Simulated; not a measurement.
**C₁₀H₂₀HfN₂O: a spread of methods and bases**

How do the results and run time of C₁₀H₂₀HfN₂O respond when the settings are drawn wide?

Computed with an electronic-structure code, Gaussian basis. Level: the settings change from run to run.

### 1 The molecule

An earlier PBE0-D4 in a triple-zeta def2 set relaxation fixed the geometry. Hf takes a core potential in def2 sets; no spin-orbit term is included.

SMILES `C[N](C)[Hf]1234([OH])([N](C)C)[C@@H]5[C@H]1[C@H]2[C@@]3(C)[C@@H]54`, 34 atoms, charge 0, spin multiplicity 1.

Atoms are counted from 1 here; the program's logs count them from 0.

Bond lengths: C1–N2 1.438 Å, C1–H15 1.102 Å, C1–H16 1.103 Å, C1–H17 1.093 Å, N2–C3 1.440 Å, N2–Hf4 2.056 Å, C3–H18 1.101 Å, C3–H19 1.103 Å, C3–H20 1.095 Å, Hf4–O5 1.963 Å, Hf4–N6 2.050 Å, Hf4–C9 2.506 Å, Hf4–C10 2.525 Å, Hf4–C11 2.563 Å, Hf4–C12 2.574 Å, Hf4–C14 2.510 Å, O5–H21 0.953 Å, N6–C7 1.449 Å and more. Angles: N2–C1–H15 111.5°, N2–C1–H16 112.3°, N2–C1–H17 110.6°, H15–C1–H16 106.7°, H15–C1–H17 107.7°, H16–C1–H17 107.7°, C1–N2–C3 112.1°, C1–N2–Hf4 126.8°, C3–N2–Hf4 120.3°, N2–C3–H18 111.6°, N2–C3–H19 112.4°, N2–C3–H20 111.0°, H18–C3–H19 107.0°, H18–C3–H20 106.9°, H19–C3–H20 107.7°, N2–Hf4–O5 102.7°, N2–Hf4–N6 102.1°, N2–Hf4–C9 89.7° and more.

### 2 BLYP/def2-SVPD

This run has atoms shaken by 0.03 Å, a grid of angular degree 11.

in.yaml reads:

```yaml
crystal:
  periodic: [false, false, false]
  atoms:
    - {symbol: C, position_ang: [-2.866191, -1.016522, -0.247322]}
    - {symbol: N, position_ang: [-1.965099, 0.022455, -0.661287]}
    - {symbol: C, position_ang: [-2.494334, 0.812493, -1.741240]}
    - {symbol: Hf, position_ang: [-0.051835, 0.279846, 0.000869]}
    - {symbol: O, position_ang: [0.010780, 2.320952, 0.165519]}
    - {symbol: N, position_ang: [-0.113562, -0.408907, 1.879945]}
    - {symbol: C, position_ang: [-1.018051, 0.258522, 2.653607]}
    - {symbol: C, position_ang: [0.523816, -1.480659, 2.521079]}
    - {symbol: C, position_ang: [0.779250, -1.126467, -1.918698]}
    - {symbol: C, position_ang: [1.378923, -1.639318, -0.754323]}
    - {symbol: C, position_ang: [2.285293, -0.616044, -0.268219]}
    - {symbol: C, position_ang: [2.310895, 0.471016, -1.109893]}
    - {symbol: C, position_ang: [3.108814, 1.658547, -1.063558]}
    - {symbol: C, position_ang: [1.323860, 0.186544, -2.154656]}
    - {symbol: H, position_ang: [-3.786527, -0.768332, 0.051601]}
    - {symbol: H, position_ang: [-3.019008, -1.838907, -1.134960]}
    - {symbol: H, position_ang: [-2.377376, -1.613512, 0.531796]}
    - {symbol: H, position_ang: [-3.509620, 1.198279, -1.453507]}
    - {symbol: H, position_ang: [-2.724303, 0.185971, -2.630467]}
    - {symbol: H, position_ang: [-1.879300, 1.629490, -2.005151]}
    - {symbol: H, position_ang: [0.587638, 3.008336, 0.121074]}
    - {symbol: H, position_ang: [-0.549109, 0.706150, 3.531720]}
    - {symbol: H, position_ang: [-1.845123, -0.454310, 3.067746]}
    - {symbol: H, position_ang: [-1.534622, 1.078553, 2.097182]}
    - {symbol: H, position_ang: [1.288511, -1.967324, 2.047482]}
    - {symbol: H, position_ang: [-0.128741, -2.182163, 3.070084]}
    - {symbol: H, position_ang: [1.118296, -1.039979, 3.527837]}
    - {symbol: H, position_ang: [0.057064, -1.630904, -2.492406]}
    - {symbol: H, position_ang: [1.117212, -2.597232, -0.321444]}
    - {symbol: H, position_ang: [2.909993, -0.701098, 0.674463]}
    - {symbol: H, position_ang: [4.025421, 1.572112, -1.614630]}
    - {symbol: H, position_ang: [3.377059, 1.973807, 0.023019]}
    - {symbol: H, position_ang: [2.609381, 2.527800, -1.483130]}
    - {symbol: H, position_ang: [0.992219, 0.848836, -2.928955]}
basis:
  gaussian: {orbitals: def2-SVPD, final_grid: {core_spheres: 5, valence_spheres: 4, degree: 11}}
hamiltonian: {xc: {name: BLYP}}
output: {forces: true}
```

Command:

```sh
$ dft run in.yaml --threads 11 --pin off --events-out ev --progress --plain --max-ram 174080MiB --backend cuda --devices 0, --max-vram 75GiB
```

What it wrote, shortened:

```text
Functional definition: BLYP
  name "BLYP"
  cite "Becke, Phys. Rev. A 38, 3098 (1988) doi:10.1103/PhysRevA.38.3098"
  cite "Lee, Yang & Parr, Phys. Rev. B 37, 785 (1988) doi:10.1103/PhysRevB.37.785"
[...]
3825 factors; their error is unknown
[...]
mean field -17013.49335858 eV, -625.2343487679 hartree, gradient 5.3e-5 eV, S^2 0.000000; 0 other end points of the search recorded, 0 dependent functions left out
[...]
reference -17013.49392381 eV, -625.2343695398 hartree; 57, 57 occupied and 401, 401 virtual orbitals, 3825 factors
Total energy: -17013.49392381 eV, -625.2343695398 hartree
Atom 0 at    -2.866191    -1.016522    -0.247322 Å, force     4.452652    -3.393577    -2.883292 eV/Å
Atom 1 at    -1.965099     0.022455    -0.661287 Å, force    -0.549148    -0.053090     0.258672 eV/Å
Atom 2 at    -2.494334     0.812493    -1.741240 Å, force    -2.070664    -1.187690    -0.000057 eV/Å
Atom 3 at    -0.051835     0.279846     0.000869 Å, force     0.440183     2.394618    -1.178000 eV/Å
Atom 4 at     0.010780     2.320952     0.165519 Å, force    -2.763661    -3.959587     0.001478 eV/Å
Atom 5 at    -0.113562    -0.408907     1.879945 Å, force     1.517029    -1.998402    -1.786239 eV/Å
Atom 6 at    -1.018051     0.258522     2.653607 Å, force    -3.444883     0.823962     1.951261 eV/Å
Atom 7 at     0.523816    -1.480659     2.521079 Å, force     0.266984     1.675470     5.238293 eV/Å
[...]
Atom 18 at    -2.724303     0.185971    -2.630467 Å, force     0.248045    -0.089119    -0.276443 eV/Å
Atom 19 at    -1.879300     1.629490    -2.005151 Å, force     1.041258     1.419445    -0.522135 eV/Å
Atom 20 at     0.587638     3.008336     0.121074 Å, force     2.835444     3.394834    -0.246203 eV/Å
Atom 21 at    -0.549109     0.706150     3.531720 Å, force     0.385905     0.277655     0.696665 eV/Å
Atom 22 at    -1.845123    -0.454310     3.067746 Å, force     0.691452     0.806930    -0.434724 eV/Å
Atom 23 at    -1.534622     1.078553     2.097182 Å, force    -0.133600    -0.113696     0.267663 eV/Å
Atom 24 at     1.288511    -1.967324     2.047482 Å, force     1.865933    -1.303079    -2.042099 eV/Å
Atom 25 at    -0.128741    -2.182163     3.070084 Å, force    -0.558443    -0.496489    -0.361099 eV/Å
Atom 26 at     1.118296    -1.039979     3.527837 Å, force    -0.820995    -0.620268    -1.714496 eV/Å
Atom 27 at     0.057064    -1.630904    -2.492406 Å, force    -1.182355    -0.564787    -0.821444 eV/Å
Atom 28 at     1.117212    -2.597232    -0.321444 Å, force     0.183997    -0.348960     0.239196 eV/Å
Atom 29 at     2.909993    -0.701098     0.674463 Å, force    -0.722320     0.025081    -0.926157 eV/Å
Atom 30 at     4.025421     1.572112    -1.614630 Å, force     1.120700    -0.314154    -0.429754 eV/Å
Atom 31 at     3.377059     1.973807     0.023019 Å, force    -0.245365    -0.577035    -1.356243 eV/Å
Atom 32 at     2.609381     2.527800    -1.483130 Å, force    -0.616705     0.340582    -0.319957 eV/Å
Atom 33 at     0.992219     0.848836    -2.928955 Å, force     0.010535     0.611719    -0.764327 eV/Å
Dipole moment:     0.191232    -0.071313    -0.089019 e Å
```

It took 21 s on 1 × H100 with 11 threads, shared host.

Largest force 6.297 eV/Å, dipole 1.07 D.

### 3 r2SCANh/def2-TZVPP

Set apart from the defaults: a point charge of 1.00 e beside it.

in.yaml reads:

```yaml
crystal:
  periodic: [false, false, false]
  atoms:
    - {symbol: C, position_ang: [-2.845152, -1.069393, -0.294879]}
    - {symbol: N, position_ang: [-1.989846, 0.027064, -0.659231]}
    - {symbol: C, position_ang: [-2.535889, 0.804675, -1.740817]}
    - {symbol: Hf, position_ang: [-0.059731, 0.345086, -0.026251]}
    - {symbol: O, position_ang: [0.024696, 2.299458, 0.131382]}
    - {symbol: N, position_ang: [-0.090776, -0.445903, 1.865143]}
    - {symbol: C, position_ang: [-1.048283, 0.263477, 2.689230]}
    - {symbol: C, position_ang: [0.601203, -1.446110, 2.625572]}
    - {symbol: C, position_ang: [0.775507, -1.110760, -1.887658]}
    - {symbol: C, position_ang: [1.380449, -1.610075, -0.718892]}
    - {symbol: C, position_ang: [2.297382, -0.636267, -0.251729]}
    - {symbol: C, position_ang: [2.264473, 0.468221, -1.125111]}
    - {symbol: C, position_ang: [3.101758, 1.699393, -1.039156]}
    - {symbol: C, position_ang: [1.304993, 0.177983, -2.126222]}
    - {symbol: H, position_ang: [-3.844713, -0.719378, 0.007912]}
    - {symbol: H, position_ang: [-2.995223, -1.777420, -1.127218]}
    - {symbol: H, position_ang: [-2.420830, -1.626899, 0.543813]}
    - {symbol: H, position_ang: [-3.518837, 1.226835, -1.479999]}
    - {symbol: H, position_ang: [-2.673842, 0.209210, -2.659022]}
    - {symbol: H, position_ang: [-1.882958, 1.648692, -1.986231]}
    - {symbol: H, position_ang: [0.607400, 3.052009, 0.089186]}
    - {symbol: H, position_ang: [-0.564233, 0.763619, 3.541566]}
    - {symbol: H, position_ang: [-1.816843, -0.413332, 3.092652]}
    - {symbol: H, position_ang: [-1.573442, 1.037254, 2.116770]}
    - {symbol: H, position_ang: [1.326297, -1.980194, 2.010927]}
    - {symbol: H, position_ang: [-0.094484, -2.191610, 3.042131]}
    - {symbol: H, position_ang: [1.143435, -1.009346, 3.479421]}
    - {symbol: H, position_ang: [0.020074, -1.607133, -2.478328]}
    - {symbol: H, position_ang: [1.176890, -2.566501, -0.259895]}
    - {symbol: H, position_ang: [2.913485, -0.717614, 0.632682]}
    - {symbol: H, position_ang: [4.038702, 1.571146, -1.589542]}
    - {symbol: H, position_ang: [3.359190, 1.938600, -0.005341]}
    - {symbol: H, position_ang: [2.587046, 2.560064, -1.471649]}
    - {symbol: H, position_ang: [1.032133, 0.835141, -2.941216]}
basis:
  gaussian: {orbitals: def2-TZVPP, point_charges: [{charge: 1.00, position_ang: [9.010, -0.279, 0.932]}]}
hamiltonian: {xc: {name: r2SCANh}}
output: {forces: true}
```

Launched as before.

What it wrote, shortened:

```text
Functional definition: r2SCANh
  name "r2SCANh"
  cite "Bursch, Neugebauer, Ehlert & Grimme, J. Chem. Phys. 156, 134105 (2022) doi:10.1063/5.0086040"
  cite "Furness, Kaplan, Ning, Perdew & Sun, J. Phys. Chem. Lett. 11, 8208 (2020) doi:10.1021/acs.jpclett.0c02405"
  cite "Furness, Kaplan, Ning, Perdew & Sun, J. Phys. Chem. Lett. 11, 9248 (2020) doi:10.1021/acs.jpclett.0c03077"
  parent r2scan
[...]
3799 factors; their error is unknown
[...]
mean field -17030.95645009 eV, -625.8761055439 hartree, gradient 6.4e-5 eV, S^2 0.000000; 0 other end points of the search recorded, 0 dependent functions left out
[...]
reference -17030.95646916 eV, -625.8761062447 hartree; 57, 57 occupied and 682, 682 virtual orbitals, 3799 factors
Total energy: -17030.95646916 eV, -625.8761062447 hartree
Atom 0 at    -2.845152    -1.069393    -0.294879 Å, force    -0.167626    -0.191386     0.064095 eV/Å
[...]
Atom 24 at     1.326297    -1.980194     2.010927 Å, force    -0.051389     0.021884     0.030150 eV/Å
Atom 25 at    -0.094484    -2.191610     3.042131 Å, force     0.059688     0.058536    -0.022873 eV/Å
Atom 26 at     1.143435    -1.009346     3.479421 Å, force    -0.037120    -0.017383    -0.022046 eV/Å
Atom 27 at     0.020074    -1.607133    -2.478328 Å, force     0.049974     0.039395     0.047336 eV/Å
Atom 28 at     1.176890    -2.566501    -0.259895 Å, force    -0.003846     0.070081    -0.029401 eV/Å
Atom 29 at     2.913485    -0.717614     0.632682 Å, force    -0.069682     0.012132    -0.010711 eV/Å
Atom 30 at     4.038702     1.571146    -1.589542 Å, force    -0.038915     0.031378    -0.020868 eV/Å
Atom 31 at     3.359190     1.938600    -0.005341 Å, force    -0.046577     0.009591    -0.035980 eV/Å
Atom 32 at     2.587046     2.560064    -1.471649 Å, force     0.066889    -0.061086     0.042474 eV/Å
Atom 33 at     1.032133     0.835141    -2.941216 Å, force     0.009171    -0.036667     0.060013 eV/Å
Dipole moment:    -0.078431     0.042287    -0.103542 e Å
```

It took 21 s on 1 × H100 with 11 threads, shared host.

Largest force 0.395 eV/Å, dipole 0.66 D.

### 4 PBE0/def2-TZVPD

Set apart from the defaults: charge +1, multiplicity 2, coordinates scaled by 0.92, D3(BJ) with three-body dispersion.

in.yaml reads:

```yaml
crystal:
  periodic: [false, false, false]
  atoms:
    - {symbol: C, position_ang: [-2.617540, -0.983841, -0.271289]}
    - {symbol: N, position_ang: [-1.830659, 0.024899, -0.606493]}
    - {symbol: C, position_ang: [-2.333018, 0.740301, -1.601552]}
    - {symbol: Hf, position_ang: [-0.054952, 0.317479, -0.024151]}
    - {symbol: O, position_ang: [0.022720, 2.115501, 0.120872]}
    - {symbol: N, position_ang: [-0.083514, -0.410231, 1.715932]}
    - {symbol: C, position_ang: [-0.964421, 0.242399, 2.474092]}
    - {symbol: C, position_ang: [0.553106, -1.330422, 2.415527]}
    - {symbol: C, position_ang: [0.713466, -1.021899, -1.736646]}
    - {symbol: C, position_ang: [1.270013, -1.481269, -0.661381]}
    - {symbol: C, position_ang: [2.113592, -0.585366, -0.231591]}
    - {symbol: C, position_ang: [2.083315, 0.430763, -1.035102]}
    - {symbol: C, position_ang: [2.853617, 1.563442, -0.956023]}
    - {symbol: C, position_ang: [1.200594, 0.163745, -1.956124]}
    - {symbol: H, position_ang: [-3.537136, -0.661827, 0.007279]}
    - {symbol: H, position_ang: [-2.755605, -1.635227, -1.037040]}
    - {symbol: H, position_ang: [-2.227164, -1.496747, 0.500308]}
    - {symbol: H, position_ang: [-3.237330, 1.128688, -1.361599]}
    - {symbol: H, position_ang: [-2.459934, 0.192473, -2.446300]}
    - {symbol: H, position_ang: [-1.732322, 1.516797, -1.827332]}
    - {symbol: H, position_ang: [0.558808, 2.807848, 0.082051]}
    - {symbol: H, position_ang: [-0.519094, 0.702529, 3.258241]}
    - {symbol: H, position_ang: [-1.671496, -0.380265, 2.845240]}
    - {symbol: H, position_ang: [-1.447567, 0.954274, 1.947428]}
    - {symbol: H, position_ang: [1.220193, -1.821778, 1.850053]}
    - {symbol: H, position_ang: [-0.086925, -2.016281, 2.798760]}
    - {symbol: H, position_ang: [1.051960, -0.928599, 3.201067]}
    - {symbol: H, position_ang: [0.018468, -1.478562, -2.280062]}
    - {symbol: H, position_ang: [1.082739, -2.361181, -0.239103]}
    - {symbol: H, position_ang: [2.680406, -0.660205, 0.582067]}
    - {symbol: H, position_ang: [3.715605, 1.445454, -1.462379]}
    - {symbol: H, position_ang: [3.090455, 1.783512, -0.004914]}
    - {symbol: H, position_ang: [2.380083, 2.355259, -1.353917]}
    - {symbol: H, position_ang: [0.949562, 0.768329, -2.705919]}
basis:
  gaussian: {orbitals: def2-TZVPD}
total_charge: 1
magnetization: {spin_polarized: true, initial_magnetization: 1}
hamiltonian: {xc: {name: PBE0}, dispersion: d3bjatm}
output: {forces: true}
```

Launched as before.

What it wrote, shortened:

```text
Functional definition: PBE0
  name "PBE0"
  cite "Adamo & Barone, J. Chem. Phys. 110, 6158 (1999) doi:10.1063/1.478522"
  cite "Perdew, Burke & Ernzerhof, Phys. Rev. Lett. 77, 3865 (1996) doi:10.1103/PhysRevLett.77.3865"
  parent pbe
[...]
3741 factors; their error is unknown
[...]
mean field -17005.86319049 eV, -624.9539452623 hartree, gradient 3.9e-5 eV, S^2 0.763669; 2 other end points of the search recorded, 0 dependent functions left out
[...]
reference -17005.86325143 eV, -624.9539475020 hartree; 57, 56 occupied and 650, 651 virtual orbitals, 3741 factors
Total energy: -17006.95043246 eV, -624.9939006678 hartree
Atom 0 at    -2.617540    -0.983841    -0.271289 Å, force    -0.329931    -1.596970     0.820414 eV/Å
Atom 1 at    -1.830659     0.024899    -0.606493 Å, force    -1.568685    -0.416084    -0.202959 eV/Å
[...]
Atom 24 at     1.220193    -1.821778     1.850053 Å, force     2.564636    -2.005049    -1.879256 eV/Å
Atom 25 at    -0.086925    -2.016281     2.798760 Å, force    -2.240506    -2.484241     1.496311 eV/Å
Atom 26 at     1.051960    -0.928599     3.201067 Å, force     1.761511     1.355069     2.917499 eV/Å
Atom 27 at     0.018468    -1.478562    -2.280062 Å, force    -2.734123    -1.991968    -2.360868 eV/Å
Atom 28 at     1.082739    -2.361181    -0.239103 Å, force    -0.712494    -3.653733     1.665285 eV/Å
Atom 29 at     2.680406    -0.660205     0.582067 Å, force     2.403140    -0.322933     3.261548 eV/Å
Atom 30 at     3.715605     1.445454    -1.462379 Å, force     3.256144    -0.333999    -1.857586 eV/Å
Atom 31 at     3.090455     1.783512    -0.004914 Å, force     1.060752     0.947142     3.544167 eV/Å
Atom 32 at     2.380083     2.355259    -1.353917 Å, force    -1.590131     3.089723    -1.542727 eV/Å
Atom 33 at     0.949562     0.768329    -2.705919 Å, force    -0.968392     2.473912    -3.069934 eV/Å
Dipole moment:    -0.578210    -0.129970     0.092107 e Å
```

It took 27 s on 1 × H100 with 11 threads, shared host.

Largest force 5.826 eV/Å, ⟨S²⟩ 0.764.

### 5 HSE06/def2-TZVPD

This run has coordinates scaled by 1.25, a grid of angular degree 47, D3(BJ) with three-body dispersion.

in.yaml reads:

```yaml
crystal:
  periodic: [false, false, false]
  atoms:
    - {symbol: C, position_ang: [-3.556440, -1.336741, -0.368599]}
    - {symbol: N, position_ang: [-2.487308, 0.033830, -0.824039]}
    - {symbol: C, position_ang: [-3.169861, 1.005844, -2.176021]}
    - {symbol: Hf, position_ang: [-0.074663, 0.431357, -0.032814]}
    - {symbol: O, position_ang: [0.030870, 2.874322, 0.164228]}
    - {symbol: N, position_ang: [-0.113470, -0.557379, 2.331429]}
    - {symbol: C, position_ang: [-1.310354, 0.329346, 3.361538]}
    - {symbol: C, position_ang: [0.751503, -1.807638, 3.281966]}
    - {symbol: C, position_ang: [0.969383, -1.388450, -2.359573]}
    - {symbol: C, position_ang: [1.725562, -2.012594, -0.898615]}
    - {symbol: C, position_ang: [2.871728, -0.795334, -0.314661]}
    - {symbol: C, position_ang: [2.830591, 0.585276, -1.406389]}
    - {symbol: C, position_ang: [3.877197, 2.124241, -1.298945]}
    - {symbol: C, position_ang: [1.631242, 0.222479, -2.657778]}
    - {symbol: H, position_ang: [-4.805891, -0.899222, 0.009890]}
    - {symbol: H, position_ang: [-3.744028, -2.221775, -1.409022]}
    - {symbol: H, position_ang: [-3.026038, -2.033624, 0.679766]}
    - {symbol: H, position_ang: [-4.398546, 1.533544, -1.849998]}
    - {symbol: H, position_ang: [-3.342302, 0.261512, -3.323778]}
    - {symbol: H, position_ang: [-2.353698, 2.060865, -2.482788]}
    - {symbol: H, position_ang: [0.759250, 3.815011, 0.111482]}
    - {symbol: H, position_ang: [-0.705291, 0.954524, 4.426958]}
    - {symbol: H, position_ang: [-2.271054, -0.516665, 3.865815]}
    - {symbol: H, position_ang: [-1.966803, 1.296568, 2.645962]}
    - {symbol: H, position_ang: [1.657871, -2.475242, 2.513659]}
    - {symbol: H, position_ang: [-0.118105, -2.739513, 3.802664]}
    - {symbol: H, position_ang: [1.429294, -1.261683, 4.349276]}
    - {symbol: H, position_ang: [0.025092, -2.008916, -3.097910]}
    - {symbol: H, position_ang: [1.471112, -3.208126, -0.324869]}
    - {symbol: H, position_ang: [3.641856, -0.897018, 0.790852]}
    - {symbol: H, position_ang: [5.048377, 1.963932, -1.986928]}
    - {symbol: H, position_ang: [4.198988, 2.423250, -0.006676]}
    - {symbol: H, position_ang: [3.233808, 3.200080, -1.839561]}
    - {symbol: H, position_ang: [1.290166, 1.043926, -3.676520]}
basis:
  gaussian: {orbitals: def2-TZVPD, final_grid: {core_spheres: 20, valence_spheres: 16, degree: 47}}
hamiltonian: {xc: {name: HSE06}, dispersion: d3bjatm}
```

Same command.

What it wrote, shortened:

```text
Functional definition: HSE06
  name "HSE06"
  cite "Heyd, Scuseria & Ernzerhof, J. Chem. Phys. 118, 8207 (2003) doi:10.1063/1.1564060"
  cite "Krukau, Vydrov, Izmaylov & Scuseria, J. Chem. Phys. 125, 224106 (2006) doi:10.1063/1.2404663"
  cite "Heyd & Scuseria, J. Chem. Phys. 120, 7274 (2004) doi:10.1063/1.1668634"
  cite "Ernzerhof & Perdew, J. Chem. Phys. 109, 3313 (1998) doi:10.1063/1.476928"
  cite "Perdew, Burke & Ernzerhof, Phys. Rev. Lett. 77, 3865 (1996) doi:10.1103/PhysRevLett.77.3865"
  parent pbe
[...]
  # The whole range is PBE's own exchange, as in plane waves. The composition of these papers is wPBEh.
[...]
3741 factors; their error is unknown
481 factors; integrals over basis functions are off by at most 2.9e-7 eV
[...]
mean field -16982.96539031 eV, -624.1124666266 hartree, gradient 2.1e-5 eV, S^2 0.000000; 0 other end points of the search recorded, 0 dependent functions left out
reference -16982.96549505 eV, -624.1124704756 hartree; 57, 57 occupied and 650, 650 virtual orbitals, 3741 factors
Total energy: -16983.68508810 eV, -624.1389150324 hartree
```

It took 16 s on 1 × H100 with 11 threads, shared host.

(Part 1 of 2 ends here.)

Hardware for the timed runs behind this: 11 threads (processor not recorded), plus one NVIDIA H100 GPU for 5 of the runs. The program was a development build.
